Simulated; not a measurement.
# C3H5AlS: one molecule under many settings, part 2 of 2

Gaussian basis; the settings change from run to run. The steps go on from the part before.

## Step 7: B3LYP5/6-31G

This run has multiplicity 3, atoms shaken by 0.08 Å.

Input file in.yaml:

```yaml
crystal:
  periodic: [false, false, false]
  atoms:
    - {symbol: S, position_ang: [-1.602508, -1.356192, -0.867776]}
    - {symbol: C, position_ang: [-0.071556, -1.886354, 0.194495]}
    - {symbol: Al, position_ang: [0.523218, 0.110828, 0.095304]}
    - {symbol: C, position_ang: [0.308115, 1.907230, 0.535405]}
    - {symbol: C, position_ang: [1.203514, 1.719807, -0.557868]}
    - {symbol: H, position_ang: [-2.149360, -0.808086, -0.105508]}
    - {symbol: H, position_ang: [-0.336794, -2.304985, 1.098014]}
    - {symbol: H, position_ang: [0.626970, -2.413681, -0.327936]}
    - {symbol: H, position_ang: [0.124872, 2.908478, 0.867935]}
    - {symbol: H, position_ang: [1.811013, 2.263312, -1.062122]}
basis:
  gaussian: {orbitals: 6-31G}
magnetization: {spin_polarized: true, initial_magnetization: 2}
hamiltonian: {xc: {name: B3LYP5}}
```

Started as:

```console
dft run in.yaml --threads 4 --pin off --events-out ev --progress --plain --max-ram 10444MiB
```

The log of the run, shortened:

```text
Functional definition: B3LYP5
  name "B3LYP5"
  cite "Stephens, Devlin, Chabalowski & Frisch, J. Phys. Chem. 98, 11623 (1994) doi:10.1021/j100096a001"
  cite "Becke, Phys. Rev. A 38, 3098 (1988) doi:10.1103/PhysRevA.38.3098"
  cite "Lee, Yang & Parr, Phys. Rev. B 37, 785 (1988) doi:10.1103/PhysRevB.37.785"
  cite "Vosko, Wilk & Nusair, Can. J. Phys. 58, 1200 (1980) doi:10.1139/p80-159"
[...]
819 factors; integrals over basis functions are off by at most 2.1e-4 eV
[...]
mean field -20608.40831890 eV, -757.3450368389 hartree, gradient 4.3e-6 eV, S^2 2.009853; 8 other end points of the search recorded, 0 dependent functions left out
reference -20608.40857825 eV, -757.3450463695 hartree; 27, 25 occupied and 36, 38 virtual orbitals, 819 factors
Total energy: -20608.40857825 eV, -757.3450463695 hartree
```

Wall time 5.5 s (4 threads of INTEL XEON PLATINUM 8581C at 2.10GHz, shared host).

⟨S²⟩ 2.010.

## Step 8: SPW92/def2-SVPD

Options: atoms shaken by 0.15 Å, density fitting with cc-pVTZ-jkfit, the search for lower states set to light.

Input file in.yaml:

```yaml
crystal:
  periodic: [false, false, false]
  atoms:
    - {symbol: S, position_ang: [-1.830089, -1.160466, -0.829303]}
    - {symbol: C, position_ang: [-0.256187, -1.753834, 0.308657]}
    - {symbol: Al, position_ang: [0.001242, -0.036669, 0.068183]}
    - {symbol: C, position_ang: [0.281173, 2.022727, 0.330791]}
    - {symbol: C, position_ang: [1.077496, 1.752049, -0.524892]}
    - {symbol: H, position_ang: [-1.988747, -0.648581, 0.143794]}
    - {symbol: H, position_ang: [-0.451429, -2.260514, 1.121515]}
    - {symbol: H, position_ang: [0.544740, -2.595819, -0.525620]}
    - {symbol: H, position_ang: [-0.022088, 2.460924, 0.727997]}
    - {symbol: H, position_ang: [1.750829, 2.345183, -0.937311]}
basis:
  gaussian: {orbitals: def2-SVPD, fitting: {mean_field: cc-pVTZ-jkfit}}
hamiltonian: {xc: {name: SPW92}}
scf: {lower_state_search: light}
```

The command is unchanged.

The log of the run:

```text
Functional definition: SPW92
  name "SPW92"
  cite "Dirac, Proc. Camb. Phil. Soc. 26, 376 (1930) doi:10.1017/S0305004100016108"
  cite "Slater, Phys. Rev. 81, 385 (1951) doi:10.1103/PhysRev.81.385"
  cite "Perdew & Wang, Phys. Rev. B 45, 13244 (1992) doi:10.1103/PhysRevB.45.13244"
  exchange = slater_x
  correlation = pw_c
629 factors; integrals over basis functions are off by at most 1.9e-1 eV
mean field evaluation 1: about -20477.1444 eV, gradient 9.8e1 eV
mean field evaluation 2: about -20238.1356 eV, gradient 2.2e2 eV
mean field evaluation 4: about -20473.7384 eV, gradient 8.3e1 eV
mean field evaluation 8: about -20505.2426 eV, gradient 3.0e0 eV
mean field evaluation 16: about -20505.2741 eV, gradient 2.0e-3 eV
mean field -20505.27405285 eV, -753.5549224682 hartree, gradient 3.7e-5 eV, S^2 0.000000; 1 other end points of the search recorded, 0 dependent functions left out
reference -20505.27411643 eV, -753.5549248048 hartree; 26, 26 occupied and 125, 125 virtual orbitals, 629 factors
Total energy: -20505.27411643 eV, -753.5549248048 hartree
```

Run time: 0.7 s. Hardware: 4 threads of INTEL XEON PLATINUM 8581C at 2.10GHz, shared host.

## Step 9: CAM-B3LYP/x2c-TZVPPall

Set apart from the defaults: a point charge of 0.50 e beside it, D3(BJ) dispersion.

Input file in.yaml:

```yaml
crystal:
  periodic: [false, false, false]
  atoms:
    - {symbol: S, position_ang: [-1.587400, -1.498429, -0.867195]}
    - {symbol: C, position_ang: [-0.082594, -1.795072, 0.159240]}
    - {symbol: Al, position_ang: [0.386362, 0.076412, 0.060874]}
    - {symbol: C, position_ang: [0.326655, 1.872524, 0.522708]}
    - {symbol: C, position_ang: [1.199809, 1.642679, -0.502743]}
    - {symbol: H, position_ang: [-2.284426, -0.801107, 0.047086]}
    - {symbol: H, position_ang: [-0.328962, -2.314471, 1.082159]}
    - {symbol: H, position_ang: [0.549799, -2.437536, -0.454819]}
    - {symbol: H, position_ang: [0.094357, 2.829974, 0.986986]}
    - {symbol: H, position_ang: [1.809499, 2.373825, -1.031295]}
basis:
  gaussian: {orbitals: x2c-TZVPPall, point_charges: [{charge: 0.50, position_ang: [5.452, -0.459, 0.407]}]}
hamiltonian: {xc: {name: CAM-B3LYP}, dispersion: d3bj}
output: {forces: true}
```

The command is unchanged.

The log of the run, shortened:

```text
Functional definition: CAM-B3LYP
  name "CAM-B3LYP"
  cite "Yanai, Tew & Handy, Chem. Phys. Lett. 393, 51 (2004) doi:10.1016/j.cplett.2004.06.011"
  cite "Iikura, Tsuneda, Yanai & Hirao, J. Chem. Phys. 115, 3540 (2001) doi:10.1063/1.1383587"
  cite "Becke, Phys. Rev. A 38, 3098 (1988) doi:10.1103/PhysRevA.38.3098"
  cite "Lee, Yang & Parr, Phys. Rev. B 37, 785 (1988) doi:10.1103/PhysRevB.37.785"
  cite "Vosko, Wilk & Nusair, Can. J. Phys. 58, 1200 (1980) doi:10.1139/p80-159"
[...]
  # Exact exchange under (alpha + beta erf(omega r))/r, Becke's under what is left of 1/r.
[...]
1425 factors; their error is unknown
339 factors; integrals over basis functions are off by at most 1.1e-5 eV
[...]
mean field -20665.82832001 eV, -759.4551829589 hartree, gradient 2.0e-5 eV, S^2 0.000000; 0 other end points of the search recorded, 0 dependent functions left out
[...]
Relativity: scalar
Atom 0 at    -1.587400    -1.498429    -0.867195 Å, force    -0.131132     0.071991     0.032585 eV/Å
Atom 1 at    -0.082594    -1.795072     0.159240 Å, force     0.165176     0.014681     0.033990 eV/Å
Atom 2 at     0.386362     0.076412     0.060874 Å, force    -0.142968     0.130987     0.029739 eV/Å
Atom 3 at     0.326655     1.872524     0.522708 Å, force     0.162306    -0.099480    -0.083811 eV/Å
Atom 4 at     1.199809     1.642679    -0.502743 Å, force     0.061904    -0.029081     0.152481 eV/Å
Atom 5 at    -2.284426    -0.801107     0.047086 Å, force     0.034903    -0.081003    -0.082641 eV/Å
Atom 6 at    -0.328962    -2.314471     1.082159 Å, force     0.045311     0.072656    -0.098058 eV/Å
Atom 7 at     0.549799    -2.437536    -0.454819 Å, force    -0.084518     0.041115     0.083233 eV/Å
Atom 8 at     0.094357     2.829974     0.986986 Å, force     0.020171    -0.119963    -0.112167 eV/Å
Atom 9 at     1.809499     2.373825    -1.031295 Å, force    -0.114246    -0.036160     0.056878 eV/Å
Dipole moment:    -0.240241    -0.380266     0.155413 e Å
```

Wall time 3.6 s (4 threads of INTEL XEON PLATINUM 8581C at 2.10GHz, shared host); peak memory 0.84 GiB.

Largest force 0.208 eV/Å, dipole 2.29 D.

## Step 10: B97/6-31++G**

This run has charge +1, multiplicity 2, a grid of angular degree 47, the search for lower states set to light.

in.yaml: that of step 9 with these lines changed.

```diff
@@ -14,4 +14,7 @@
 basis:
-  gaussian: {orbitals: x2c-TZVPPall, point_charges: [{charge: 0.50, position_ang: [5.452, -0.459, 0.407]}]}
-hamiltonian: {xc: {name: CAM-B3LYP}, dispersion: d3bj}
+  gaussian: {orbitals: "6-31++G**", final_grid: {core_spheres: 20, valence_spheres: 16, degree: 47}}
+total_charge: 1
+magnetization: {spin_polarized: true, initial_magnetization: 1}
+hamiltonian: {xc: {name: B97}}
+scf: {lower_state_search: light}
 output: {forces: true}
```

Launched as before.

The log of the run, shortened:

```text
Functional definition: B97
  name "B97"
  cite "Becke, J. Chem. Phys. 107, 8554 (1997) doi:10.1063/1.475007"
[...]
      + integral(e_c_pw_opposite_spin*poly(b97_u_opposite, cos0, cos1, cos2))
1171 factors; integrals over basis functions are off by at most 7.1e-4 eV
[...]
mean field -20610.32540518 eV, -757.4154884602 hartree, gradient 2.6e-5 eV, S^2 0.754107; 3 other end points of the search recorded, 0 dependent functions left out
[...]
reference -20610.32546140 eV, -757.4154905260 hartree; 26, 25 occupied and 107, 108 virtual orbitals, 1171 factors
Total energy: -20610.32546140 eV, -757.4154905260 hartree
Atom 0 at    -1.587400    -1.498429    -0.867195 Å, force    -0.156654     0.404066    -0.286818 eV/Å
Atom 1 at    -0.082594    -1.795072     0.159240 Å, force     0.174936    -0.162524    -0.242738 eV/Å
Atom 2 at     0.386362     0.076412     0.060874 Å, force    -0.743903    -3.251256     0.191355 eV/Å
Atom 3 at     0.326655     1.872524     0.522708 Å, force     2.396731     1.080178    -2.330889 eV/Å
Atom 4 at     1.199809     1.642679    -0.502743 Å, force    -1.644271     2.636429     2.207797 eV/Å
Atom 5 at    -2.284426    -0.801107     0.047086 Å, force    -0.275491    -0.080474     0.208395 eV/Å
Atom 6 at    -0.328962    -2.314471     1.082159 Å, force     0.119066     0.056726     0.338631 eV/Å
Atom 7 at     0.549799    -2.437536    -0.454819 Å, force     0.161762    -0.093482    -0.002675 eV/Å
Atom 8 at     0.094357     2.829974     0.986986 Å, force    -0.610865    -0.097896     0.383144 eV/Å
Atom 9 at     1.809499     2.373825    -1.031295 Å, force     0.578690    -0.491766    -0.466200 eV/Å
Dipole moment:     0.370410     0.451345     0.314397 e Å
```

It took 8 s on 4 threads of INTEL XEON PLATINUM 8581C at 2.10GHz, shared host; peak memory 0.48 GiB.

Largest force 3.812 eV/Å, ⟨S²⟩ 0.754.

## Step 11: All runs side by side

```
                 level  charge  multiplicity               geometry  functions  energy (eV)    time
     SPW92/aug-pcseg-2       0             1                relaxed        353   -20529.067     2 s
          wB97/pcseg-2       0             1                 scaled        228   -20620.264    15 s
CAM-B3LYP/x2c-TZVPPall       0             1                relaxed        247   -20665.997   2.3 s
          SVWN5/STO-3G       0             1                relaxed         38   -20319.422  0.25 s
           SPW92/6-31G       0             1                relaxed         63   -20523.088  0.55 s
          B3LYP5/6-31G       0             3                 shaken         63   -20608.409   5.5 s
       SPW92/def2-SVPD       0             1                 shaken        151   -20505.274   0.7 s
CAM-B3LYP/x2c-TZVPPall       0             1  relaxed, point charge        247   -20666.030   3.6 s
         B97/6-31++G**       1             2                relaxed        133   -20610.325     8 s
```

## Step 12: Summary of results

The summary covers parts 1 to 2.

| quantity | value |
| --- | --- |
| runs | 9 |
| quickest | SVWN5/STO-3G, 0.25 s |
| slowest | wB97/pcseg-2, 15 s |
| spread of total energies, same state and geometry | 346.6 eV |
| dipole, same state and geometry | 1.59 to 2.06 D |

wB97/pcseg-2 took 60 times as long as SVWN5/STO-3G. The jobs differ in tasks and options as well as level. The totals spread over 347 eV; they can't be compared across methods or bases. Some of these runs are scalar-relativistic and others not, which shifts the totals of all-electron atoms past neon by several eV an atom and more; core potentials, where a basis has them, take the core out of the total altogether. At the PBE0-D4/def2-TZVP geometry and in the same state, the sound runs without point charges leave forces up to 1.96 eV/Å (SPW92/6-31G).

Hardware used for the timed runs behind this: 4 threads of Intel Xeon Platinum 8581C. The machines were shared, and the program was a development build.
